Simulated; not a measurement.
# CsC2O2: a trial structure relaxed, part 3 of 3

Aim: relax CsC2O2 from this start, structure listed in a database for this formula (C2/m, No. 12), and see where it ends.

DFT PBEsol, scalar-relativistic, plane waves, PAW. Earlier steps stand in the parts before.

## (4) Variant: mp_grid.shift [0.5, 0.5, 0.5], chi_scale 0.3

input.yaml reads:

```yaml
crystal:
  lattice:
    - [5.6077337351, -3.4946529014, 0.0399120321]
    - [5.6077337351, 3.4946529014, 0.0399120321]
    - [-0.0658884178, 0.0, 4.777504578]
  atoms:
    - { symbol: Cs, position: [0.6541552276, 0.6541552276, 0.7933409557] }
    - { symbol: Cs, position: [0.3458447724, 0.3458447724, 0.2066590443] }
    - { symbol: C, position: [0.8448963352, 0.0564824591, 0.602116656] }
    - { symbol: C, position: [0.1551036648, 0.9435175409, 0.397883344] }
    - { symbol: C, position: [0.9435175409, 0.1551036648, 0.397883344] }
    - { symbol: C, position: [0.0564824591, 0.8448963352, 0.602116656] }
    - { symbol: O, position: [0.6573164325, 0.1257000105, 0.7214234021] }
    - { symbol: O, position: [0.1257000105, 0.6573164325, 0.7214234021] }
    - { symbol: O, position: [0.8742999895, 0.3426835675, 0.2785765979] }
    - { symbol: O, position: [0.3426835675, 0.8742999895, 0.2785765979] }
basis:
  ecutwfc: 420
kpoints:
  mp_grid: { grid: [4, 4, 6], shift: [0.5, 0.5, 0.5] }
hamiltonian:
  xc: pbesol
scf:
  occupations: { method: gaussian, width: 0.02 }
  initial_density: { chi_scale: 0.3 }
output:
  forces: true
  eigenvalues: true
  stress: true
```

Started as:

```
> dft run input.yaml --threads 1 --pin off --max-ram 2560MiB --backend cpu --events-out ev --progress --plain --runs-dir out
```

Log:

```text
Warning: RAYON_NUM_THREADS=1 ignored (pool sized by the plan → 1); use --threads N
[... 8 set-up lines as earlier in the session ...]
Crystal: 10 atoms, lattice volume = 187.269 Å³
Basis set: ecut = 420 eV, 3659 PW (Γ), exchange–correlation on 90×90×64 points (8 copies of the dense FFT grid, shifted against one another)
Bands: 39, of which v1, the nominal top of the filled ones, is band 29 counted from 1 (28 counted from 0)
[... 1 set-up line as earlier in the session ...]
Space group: C2/m (ITA 12), of the structure as read, at distance tolerance 5.7e-5 Å
k-points: 30 of 96
[... 10 set-up lines as earlier in the session ...]
Initial density: superposition of atomic densities (chi_scale 0.3, normalization cell, long waves kept (reshape's long-wave potential 0.09 eV rms))
[... 2 set-up lines as earlier in the session ...]
SCF iter   1: F=—  HF=-14470.907591 eV  |F-HF|=—  |Δ(HF+E_count)|=         —  Δρ=3.59e-1  dr2=4.33e2  ethr=3.10e-3  ⟨swp⟩=16.4  Hψ=9162  notcnv=0  defer=1
preconditioner: auto → LDOS  [insulator: Δε(μ)=0.032 eV  Ē_g=10.288 eV  σ=0.020 eV  W_gap=0.60  n_scr=36 (ndim 8)  ℏωp=19.9 eV  f_vac=0.064  D(μ)=4.35/eV (n_scr^D=26)  ε∞_Penn≈4.8  β→1.0]
SCF iter   2: F=—  HF=-14422.428955 eV  |F-HF|=—  |Δ(HF+E_count)|=    4.85e1  Δρ=2.46e-1  dr2=7.98e1  ethr=3.10e-3  ⟨swp⟩=11.4  Hψ=9180  notcnv=0  defer=78
preconditioner: auto → Resta (q_TF=auto, 2.244 Å⁻¹)  ε∞=2.9  [insulator: Δε(μ)=4.270 eV  Ē_g=13.246 eV  σ=0.020 eV  W_gap=1.00  n_scr=36 (ndim 8)  ℏωp=18.4 eV  f_vac=0.037  D(μ)=0.00/eV (n_scr^D=0)  ε∞_Penn≈2.9  β→0.5]
SCF iter   3: F=—  HF=-14402.807863 eV  |F-HF|=—  |Δ(HF+E_count)|=    1.96e1  Δρ=4.16e-2  dr2=3.64e0  ethr=3.10e-3  ⟨swp⟩=7.8  Hψ=4411  notcnv=0  defer=88
SCF iter   4: F=—  HF=-14402.284660 eV  |F-HF|=—  |Δ(HF+E_count)|=   5.23e-1  Δρ=2.08e-2  dr2=7.71e-1  ethr=3.10e-3  ⟨swp⟩=4.0  Hψ=2373  notcnv=0  defer=101
automatic band count: iteration 4 solves 38 bands in place of 39: the levels show a gap, and the empty bands left out lie too high to hold charge; the band table lists the bands solved (type scf.n_extra_bands for more)
SCF iter   5: F=—  HF=-14402.303554 eV  |F-HF|=—  |Δ(HF+E_count)|=   1.89e-2  Δρ=4.64e-3  dr2=3.77e-2  ethr=1.33e-3  ⟨swp⟩=3.1  Hψ=2379  notcnv=0  defer=100
automatic band count: iteration 5 solves 37 bands in place of 38: the levels show a gap, and the empty bands left out lie too high to hold charge; the band table lists the bands solved (type scf.n_extra_bands for more)
SCF iter   6: F=—  HF=-14402.330124 eV  |F-HF|=—  |Δ(HF+E_count)|=   2.66e-2  Δρ=8.75e-4  dr2=2.56e-3  ethr=6.50e-5  ⟨swp⟩=4.8  Hψ=2160  notcnv=0  defer=72
automatic band count: iteration 6 solves 36 bands in place of 37: the levels show a gap, and the empty bands left out lie too high to hold charge; the band table lists the bands solved (type scf.n_extra_bands for more)
SCF iter   7: F=—  HF=-14402.335187 eV  |F-HF|=—  |Δ(HF+E_count)|=   5.06e-3  Δρ=1.93e-4  dr2=1.28e-4  ethr=4.41e-6  ⟨swp⟩=4.1  Hψ=2012  notcnv=0  defer=70
SCF iter   8: F=—  HF=-14402.335619 eV  |F-HF|=—  |Δ(HF+E_count)|=   4.32e-4  Δρ=5.03e-5  dr2=8.88e-6  ethr=2.20e-7  ⟨swp⟩=2.2  Hψ=1930  notcnv=0  defer=70
SCF iter   9: F=—  HF=-14402.335541 eV  |F-HF|=—  |Δ(HF+E_count)|=   7.80e-5  Δρ=1.43e-5  dr2=7.51e-7  ethr=1.53e-8  ⟨swp⟩=2.0  Hψ=1842  notcnv=0  defer=70
SCF iter  10: F=-14402.335542 eV  HF=-14402.335542 eV  |F-HF|=1.12e-8  |Δ(HF+E_count)|=   4.35e-7  Δρ=4.28e-6  dr2=2.12e-8  ethr=1.72e-10  ⟨swp⟩=17.3  Hψ=8286  notcnv=0
SCF 1 converged in 10 iterations: F = -14402.335542 eV  dr2 = 2.12e-8
SCF converged after 10 iterations
Free energy (F): -14402.335542 eV
Harris-Foulkes:  -14402.335542 eV  (|F-HF|=1.12e-8)
Internal energy: -14402.335542 eV  (E = F + TS)
E sigma→0 (E₀):  -14402.335542 eV
Fermi energy:    5.465329 eV
--- Per-component energies (eV) ---
  E_band       = -292.839755
  E_kinetic    = 1344.190486
  E_local      = -3438.231137  (includes V_loc(G=0)·N_el)
  E_nonlocal   = 366.503653
  E_hartree    = 1254.097753
  E_xc         = -825.075823
  E_vxc        = -859.694574  (∫ρ·V_xc dr)
  E_paw        = -10958.156903  (= ΣΔE_a)
  E_vpaw       = -213.815532  (= ΣTr[D̂ρ^β])
  E_aug_tail   = 0.009857  (compensation charges beyond the density's cutoff)
  E_ewald      = -2146.187301
  E_core_change = 0.513874  (= ΣΔE_core)
  E_smearing   = -0.000000  (= −TS)
  E_closure    = -0.000000  (closes the sum)
  Σ components = -14402.335542   (vs F -14402.335542, Δ=0.00e0)
--- Forces (eV/Å), atoms counted from 1 ---
  atom   1  Cs     0.00015598    -0.00000000    -0.00006048
  atom   2  Cs    -0.00015598     0.00000000     0.00006048
  atom   3  C     -0.00126712    -0.00037044     0.00064395
  atom   4  C      0.00126712     0.00037044    -0.00064395
  atom   5  C      0.00126712    -0.00037044    -0.00064395
  atom   6  C     -0.00126712     0.00037044     0.00064395
  atom   7  O      0.00119691     0.00030074    -0.00099619
  atom   8  O      0.00119691    -0.00030074    -0.00099619
  atom   9  O     -0.00119691     0.00030074     0.00099619
  atom  10  O     -0.00119691    -0.00030074     0.00099619
  max |Σ_I F_I| component: 4.34e-19 eV/Å
--- Stress (GPa, compression-positive) ---
       -0.012425       0.000000      -0.019196
        0.000000       0.014907      -0.000000
       -0.019193      -0.000000       0.009114
  P = ⅓ Tr σ = 0.0039 GPa (0.039 kbar)
--- Band table (eV; the first three rows and the last of 30) ---
  k-point 0: bands = ["-17.4609", "-16.7842", "-16.7659", "-16.4983", "-16.4511", "-16.4196", "-12.2622", "-5.5022", "-5.4645", "-4.2985", "-3.9364", "-3.7350", "-3.4853", "-3.4208", "-3.3381", "-2.7194", "-2.5830", "-2.1987", "-2.1535", "-1.3134", "-1.2408", "-0.3748", "-0.3478", "0.2230", "1.2099", "1.7623", "1.8548", "3.4144", "3.9729", "6.8321", "6.9217", "7.4831", "9.1023", "10.0441", "10.2277", "10.4207"]
  k-point 1: bands = ["-17.4230", "-16.7739", "-16.7586", "-16.5126", "-16.4755", "-16.4265", "-12.2657", "-5.5896", "-5.5250", "-4.2661", "-3.7977", "-3.7657", "-3.6226", "-3.5349", "-3.4178", "-2.6875", "-2.4832", "-2.2287", "-2.1654", "-1.3981", "-1.2514", "-0.3420", "-0.3245", "0.3940", "1.2202", "1.8336", "1.9219", "3.3969", "3.9934", "6.9247", "6.9672", "8.0526", "8.9100", "9.7864", "10.2975", "10.3728"]
  k-point 2: bands = ["-17.3685", "-16.8094", "-16.7641", "-16.5027", "-16.4813", "-16.4327", "-12.2700", "-5.6858", "-5.6090", "-4.2203", "-3.9439", "-3.6428", "-3.6018", "-3.4900", "-3.4610", "-2.6669", "-2.5133", "-2.4505", "-2.0314", "-1.5030", "-1.2104", "-0.3268", "-0.3250", "0.5083", "1.2293", "1.9050", "2.0049", "3.4248", "4.0233", "7.0199", "7.0537", "8.5086", "9.2832", "9.3760", "10.1196", "10.2231"]
  k-point 29: bands = ["-17.3220", "-16.8103", "-16.7925", "-16.5359", "-16.4950", "-16.4167", "-12.2682", "-5.5634", "-5.5385", "-4.1230", "-4.0400", "-3.7949", "-3.7475", "-3.3572", "-3.2739", "-2.8721", "-2.6367", "-2.3645", "-2.0319", "-1.2688", "-1.1982", "-0.5317", "-0.2547", "0.4311", "1.2266", "1.7941", "1.8243", "3.3867", "3.9575", "6.9825", "7.0124", "9.0835", "9.3843", "10.1438", "10.3623", "10.5996"]
```

Wall time 27 s (1 thread of Arm Neoverse V2, shared host); peak memory 0.47 GiB.

| run | ending | energy change | pressure (GPa) | gap (eV) | force (eV/Å) | cycles | time |
| --- | --- | --- | --- | --- | --- | --- | --- |
| step 3 | converged | 0 | 0.0 | 2.67 | 0.00 | - | 4 min |
| variant | converged | 0.0 meV/atom | 0.0 | 2.68 | 0.00 | 10 | 27 s |

Changing the k-point mesh and start leaves the energy as it was (0.0 meV/atom).

## (5) Second relaxation

input.yaml reads:

```yaml
crystal:
  lattice:
    - [5.6077337351, -3.4946529014, 0.0399120321]
    - [5.6077337351, 3.4946529014, 0.0399120321]
    - [-0.0658884178, 0.0, 4.777504578]
  atoms:
    - { symbol: Cs, position: [0.6541552276, 0.6541552276, 0.7933409557] }
    - { symbol: Cs, position: [0.3458447724, 0.3458447724, 0.2066590443] }
    - { symbol: C, position: [0.8448963352, 0.0564824591, 0.602116656] }
    - { symbol: C, position: [0.1551036648, 0.9435175409, 0.397883344] }
    - { symbol: C, position: [0.9435175409, 0.1551036648, 0.397883344] }
    - { symbol: C, position: [0.0564824591, 0.8448963352, 0.602116656] }
    - { symbol: O, position: [0.6573164325, 0.1257000105, 0.7214234021] }
    - { symbol: O, position: [0.1257000105, 0.6573164325, 0.7214234021] }
    - { symbol: O, position: [0.8742999895, 0.3426835675, 0.2785765979] }
    - { symbol: O, position: [0.3426835675, 0.8742999895, 0.2785765979] }
basis:
  ecutwfc: 420
kpoints:
  mp_grid: { grid: [4, 4, 6] }
hamiltonian:
  xc: pbesol
scf:
  occupations: { method: gaussian, width: 0.02 }
output:
  forces: true
  stress: true
  eigenvalues: true
relax:
  adjacent_minimum: "off"
  f_tol: 0.01
  max_steps: 80
  cell: { stress_tol: 0.05 }
```

Started as:

```
> dft run input.yaml --threads 1 --pin off --max-ram 2560MiB --backend cpu --events-out ev --progress --plain --runs-dir out
```

Log:

```text
Warning: RAYON_NUM_THREADS=1 ignored (pool sized by the plan → 1); use --threads N
[... 8 set-up lines as earlier in the session ...]
Crystal: 10 atoms, lattice volume = 187.269 Å³
Basis set: ecut = 420 eV, 3659 PW (Γ), exchange–correlation on 90×90×64 points (8 copies of the dense FFT grid, shifted against one another)
Bands: 39, of which v1, the nominal top of the filled ones, is band 29 counted from 1 (28 counted from 0)
[... 2 set-up lines as earlier in the session ...]
k-points: 34 of 96
[... 13 set-up lines as earlier in the session ...]
SCF iter   1: F=—  HF=-14402.362569 eV  |F-HF|=—  |Δ(HF+E_count)|=         —  Δρ=7.16e-3  dr2=1.30e-1  ethr=1.77e-3  ⟨swp⟩=8.2  Hψ=7065  notcnv=0  defer=1
preconditioner: auto → Resta (q_TF=auto, 2.244 Å⁻¹)  ε∞=3.0  [insulator: Δε(μ)=2.745 eV  Ē_g=14.513 eV  σ=0.020 eV  W_gap=1.00  n_scr=36 (ndim 8)  ℏωp=20.7 eV  f_vac=0.124  D(μ)=0.00/eV (n_scr^D=0)  ε∞_Penn≈3.0]
SCF iter   2: F=—  HF=-14402.337608 eV  |F-HF|=—  |Δ(HF+E_count)|=   2.50e-2  Δρ=3.94e-3  dr2=1.95e-2  ethr=2.25e-4  ⟨swp⟩=2.2  Hψ=2606  notcnv=0  defer=139
SCF iter   3: F=—  HF=-14402.335088 eV  |F-HF|=—  |Δ(HF+E_count)|=   2.52e-3  Δρ=1.46e-3  dr2=5.20e-3  ethr=3.36e-5  ⟨swp⟩=2.4  Hψ=2363  notcnv=0  defer=140
SCF iter   4: F=—  HF=-14402.334994 eV  |F-HF|=—  |Δ(HF+E_count)|=   9.40e-5  Δρ=4.07e-4  dr2=4.48e-4  ethr=8.96e-6  ⟨swp⟩=2.1  Hψ=1842  notcnv=0  defer=140
SCF iter   5: F=—  HF=-14402.335306 eV  |F-HF|=—  |Δ(HF+E_count)|=   3.12e-4  Δρ=1.09e-4  dr2=2.31e-5  ethr=7.72e-7  ⟨swp⟩=2.0  Hψ=2193  notcnv=0  defer=140
SCF iter   6: F=—  HF=-14402.335249 eV  |F-HF|=—  |Δ(HF+E_count)|=   5.69e-5  Δρ=2.20e-5  dr2=1.19e-6  ethr=3.98e-8  ⟨swp⟩=2.0  Hψ=2058  notcnv=0  defer=140
SCF iter   7: F=-14402.335252 eV  HF=-14402.335251 eV  |F-HF|=2.18e-7  |Δ(HF+E_count)|=   2.52e-6  Δρ=7.04e-6  dr2=7.87e-8  ethr=1.72e-10  ⟨swp⟩=11.9  Hψ=8092  notcnv=0
SCF 1 converged in 7 iterations: F = -14402.335252 eV  dr2 = 7.87e-8
relax step   1: F+E_penalty+E_count = -14402.33525158 eV  Δ(F+E_penalty+E_count) = +0.000e0 eV  max|allowed force component| = 1.263e-3 eV/Å  Δτ_max = 0.0000 Å  P = +0.005 GPa  Ω = 187.269 Å³  (7 SCF iters, dr2 threshold 1.00e-7 eV, accepted)
[... 1 set-up line as earlier in the session ...]
Initial wavefunctions: pseudopotential atomic-orbital guess (no wavefunctions were taken with the density)
iter 1 solved again at ethr=1.93e-7 eV; its pass at ethr=3.10e-3 eV (dr2=1.12e-4 eV) is discarded
SCF iter   1: F=—  HF=-14402.335347 eV  |F-HF|=—  |Δ(HF+E_count)|=         —  Δρ=7.34e-6  dr2=8.15e-8  ethr=1.93e-7  ⟨swp⟩=3.9  Hψ=11557  notcnv=0
preconditioner: auto → Resta (q_TF=auto, 2.244 Å⁻¹)  ε∞=3.0  [insulator: Δε(μ)=2.665 eV  Ē_g=14.548 eV  σ=0.020 eV  W_gap=1.00  n_scr=36 (ndim 8)  ℏωp=20.7 eV  f_vac=0.128  D(μ)=0.00/eV (n_scr^D=0)  ε∞_Penn≈3.0]
SCF iter   2: F=—  HF=-14402.335251 eV  |F-HF|=—  |Δ(HF+E_count)|=   9.58e-5  Δρ=3.90e-6  dr2=3.42e-8  ethr=1.40e-10  ⟨swp⟩=2.6  Hψ=2585  notcnv=0
SCF iter   3: F=—  HF=-14402.335252 eV  |F-HF|=—  |Δ(HF+E_count)|=   1.18e-7  Δρ=2.79e-6  dr2=1.25e-8  ethr=5.89e-11  ⟨swp⟩=2.0  Hψ=2073  notcnv=0
SCF iter   4: F=—  HF=-14402.335252 eV  |F-HF|=—  |Δ(HF+E_count)|=   8.72e-9  Δρ=8.56e-7  dr2=1.18e-9  ethr=2.15e-11  ⟨swp⟩=2.0  Hψ=2254  notcnv=0
SCF iter   5: F=—  HF=-14402.335252 eV  |F-HF|=—  |Δ(HF+E_count)|=   1.57e-9  Δρ=2.93e-7  dr2=1.33e-10  ethr=2.04e-12  ⟨swp⟩=2.0  Hψ=2084  notcnv=0
SCF iter   6: F=-14402.335252 eV  HF=-14402.335252 eV  |F-HF|=9.09e-12  |Δ(HF+E_count)|=  3.15e-10  Δρ=6.06e-8  dr2=6.76e-12  ethr=1.00e-12  ⟨swp⟩=6.4  Hψ=5173  notcnv=0
SCF 2 converged in 6 iterations: F = -14402.335252 eV  dr2 = 6.76e-12
relax step   2: F+E_penalty+E_count = -14402.33525162 eV  Δ(F+E_penalty+E_count) = -3.659e-8 eV  max|allowed force component| = 1.266e-3 eV/Å  Δτ_max = 0.0000 Å  P = +0.004 GPa  Ω = 187.269 Å³  stress off target by 2.28e-2 GPa  SCF on the basis re-selected at this cell (its energy is not comparable with the rows above)  (6 SCF iters)
basis re-selected at this cell: Δ(F+E_penalty+E_count) = -3.659e-8 eV, ΔP = -0.000 GPa vs the last step (what re-selecting the basis moved, of the pressure what is left beyond the Pulay correction that the steps carried, after the strain that the cell walked since its last selection, with what the two solves' SCF thresholds leave and, on support functions, any second-order correction that the steps lacked; it is no measure of the basis error at this ecutwfc). This SCF's stress stands 2.28e-2 GPa from its target on what of the cell is left free (relax.cell.stress_tol is 5.00e-2 GPa) and its largest allowed force component is 1.27e-3 eV/Å (relax.f_tol is 1.00e-2 eV/Å): within both
SCF converged after 6 iterations
Free energy (F): -14402.335252 eV
Harris-Foulkes:  -14402.335252 eV  (|F-HF|=9.09e-12)
Internal energy: -14402.335252 eV  (E = F + TS)
E sigma→0 (E₀):  -14402.335252 eV
Fermi energy:    5.463303 eV
--- Per-component energies (eV) ---
  E_band       = -292.840383
  E_kinetic    = 1344.196001
  E_local      = -3438.233174  (includes V_loc(G=0)·N_el)
  E_nonlocal   = 366.499473
  E_hartree    = 1254.099034
  E_xc         = -825.077184
  E_vxc        = -859.696343  (∫ρ·V_xc dr)
  E_paw        = -10958.155830  (= ΣΔE_a)
  E_vpaw       = -213.814277  (= ΣTr[D̂ρ^β])
  E_aug_tail   = 0.009856  (compensation charges beyond the density's cutoff)
  E_ewald      = -2146.187301
  E_core_change = 0.513874  (= ΣΔE_core)
  E_smearing   = -0.000000  (= −TS)
  E_closure    = -0.000000  (closes the sum)
  Σ components = -14402.335252   (vs F -14402.335252, Δ=0.00e0)
--- Forces (eV/Å), atoms counted from 1 ---
  atom   1  Cs     0.00003238    -0.00000000    -0.00000849
  atom   2  Cs    -0.00003238     0.00000000     0.00000849
  atom   3  C     -0.00126578    -0.00039263     0.00058724
  atom   4  C      0.00126578     0.00039263    -0.00058724
  atom   5  C      0.00126578    -0.00039263    -0.00058724
  atom   6  C     -0.00126578     0.00039263     0.00058724
  atom   7  O      0.00123034     0.00024432    -0.00099483
  atom   8  O      0.00123034    -0.00024432    -0.00099483
  atom   9  O     -0.00123034     0.00024432     0.00099483
  atom  10  O     -0.00123034    -0.00024432     0.00099483
  max |Σ_I F_I| component: 4.34e-19 eV/Å
--- Stress (GPa, compression-positive) ---
       -0.011346       0.000000      -0.019172
        0.000000       0.015470      -0.000000
       -0.019169      -0.000000       0.009280
  P = ⅓ Tr σ = 0.0045 GPa (0.045 kbar)
--- Band table (eV; the first three rows and the last of 34) ---
  k-point 0: bands = ["-17.4758", "-16.7840", "-16.7533", "-16.4916", "-16.4544", "-16.4203", "-12.2614", "-5.4942", "-5.4619", "-4.3600", "-3.9499", "-3.7204", "-3.4938", "-3.3753", "-3.3055", "-2.7907", "-2.5198", "-2.2043", "-2.1269", "-1.3191", "-1.2289", "-0.3802", "-0.3312", "0.2015", "1.2036", "1.7768", "1.8721", "3.4277", "3.9951", "6.8064", "6.9330", "7.2475", "9.4268", "9.9862", "10.1122", "10.4460", "10.4843", "10.7332", "10.9999"]
  k-point 1: bands = ["-17.4503", "-16.7786", "-16.7672", "-16.5100", "-16.4432", "-16.4236", "-12.2638", "-5.5554", "-5.5152", "-4.3172", "-3.8196", "-3.6834", "-3.5867", "-3.5265", "-3.4116", "-2.6434", "-2.4331", "-2.2250", "-2.2090", "-1.3215", "-1.3127", "-0.3656", "-0.3106", "0.2884", "1.2092", "1.8182", "1.9143", "3.4286", "4.0178", "6.8717", "6.9594", "7.5761", "9.1329", "9.8621", "10.0836", "10.3924", "10.5147", "11.0549", "11.1778"]
  k-point 2: bands = ["-17.3924", "-16.8124", "-16.7675", "-16.5086", "-16.4486", "-16.4305", "-12.2687", "-5.6664", "-5.6080", "-4.2332", "-3.8697", "-3.6944", "-3.6043", "-3.5052", "-3.4559", "-2.5620", "-2.4727", "-2.4399", "-2.0883", "-1.4581", "-1.2739", "-0.3491", "-0.2923", "0.4438", "1.2202", "1.8986", "2.0033", "3.4467", "4.0563", "7.0111", "7.0147", "8.3618", "8.8445", "9.4675", "10.1148", "10.2567", "10.3160", "11.6410", "11.6544"]
  k-point 33: bands = ["-17.3211", "-16.8002", "-16.7695", "-16.5289", "-16.5246", "-16.4276", "-12.2713", "-5.6375", "-5.5221", "-4.1934", "-3.8801", "-3.8294", "-3.4709", "-3.3554", "-3.3382", "-3.0759", "-2.6524", "-2.3386", "-1.9695", "-1.5005", "-1.1703", "-0.4685", "-0.2685", "0.4913", "1.2841", "1.7800", "1.8484", "3.3235", "3.8237", "6.9353", "7.0784", "8.9933", "9.2266", "10.4834", "10.6059", "10.7103", "11.1231", "11.3866", "11.6913"]
--- Relaxed structure (1 steps of the walk, 1 accepted, 1 SCFs on fresh bases) ---
  F+E_penalty+E_count = -14402.33525162 eV   max|allowed force component| = 1.266e-3 eV/Å   (the final SCF, on the basis selected at the relaxed cell)
  cell:  # Å, volume = 187.2687 Å³
    - [5.6077337351, -3.4946529014, 0.0399120321]
    - [5.6077337351, 3.4946529014, 0.0399120321]
    - [-0.0658884178, 0.0, 4.777504578]
  atoms:
    - { symbol: Cs, position: [0.6541552276000002, 0.6541552276000002, 0.7933409557] }
    - { symbol: Cs, position: [0.34584477240000006, 0.34584477240000006, 0.20665904429999998] }
    - { symbol: C, position: [0.8448963352000001, 0.056482459100000125, 0.6021166560000001] }
    - { symbol: C, position: [0.15510366480000007, 0.9435175409, 0.3978833440000001] }
    - { symbol: C, position: [0.9435175409, 0.15510366480000007, 0.3978833440000001] }
    - { symbol: C, position: [0.056482459100000125, 0.8448963352000001, 0.6021166560000001] }
    - { symbol: O, position: [0.6573164325, 0.12570001050000007, 0.7214234021000002] }
    - { symbol: O, position: [0.12570001050000007, 0.6573164325, 0.7214234021000002] }
    - { symbol: O, position: [0.8742999895000001, 0.3426835675, 0.2785765979] }
    - { symbol: O, position: [0.3426835675, 0.8742999895000001, 0.2785765979] }
```

Wall time 41 s (1 thread of Arm Neoverse V2, shared host); peak memory 0.51 GiB.

Step by step:

```
step  E - E(step 1) (eV/cell)  largest force component (eV/Å)  pressure (GPa)  volume (Å³)
   1                   0.0000                          0.0013            0.00       187.27
   2                   0.0000                          0.0013            0.00       187.27
```

Step 1 is the start. Step 2 repeats the geometry before it on a plane-wave basis chosen anew for that cell, so its energy need not be comparable with the rows above.

Lengths and angles in the start's conventional setting:

|  | before | after | change |
| --- | --- | --- | --- |
| a (Å) | 11.216 | 11.216 | 0.0 % |
| b (Å) | 6.989 | 6.989 | 0.0 % |
| c (Å) | 4.778 | 4.778 | 0.0 % |
| volume (Å³/atom) | 18.73 | 18.73 | 0.0 % |
| shortest distance (Å) | 1.255 | 1.255 | 0.0 % |
| space group (0.01 Å) | C2/m | C2/m | same |

The run keeps the 4 symmetry operations of the start, so it could not have lowered the symmetry.

## (6) Results

The summary covers parts 1 to 3. Changes of volume or cell count from the first structure of part 1.

Formation energies count from the elements, computed with the same settings in runs not shown here.

```
                          quantity                                                                       value
               cell (conventional)  a = 11.216 Å, b = 6.989 Å, c = 4.778 Å, α = 90.00°, β = 90.38°, γ = 90.00°
                       space group                                                               C2/m (No. 12)
                            volume                                                               18.73 Å³/atom
                   gap on the mesh                                                                     2.67 eV
formation energy from the elements                                                              -1.085 eV/atom
```

What this shows: The space group stayed C2/m, and from the first guess the volume went from 20.01 to 18.73 Å³/atom. With -1.09 eV/atom it lies under the elements, which doesn't yet make it stable against other compounds of them.

These are semilocal Kohn-Sham gaps, which aren't the measured quantity. Such gaps usually fall short of the measured ones.
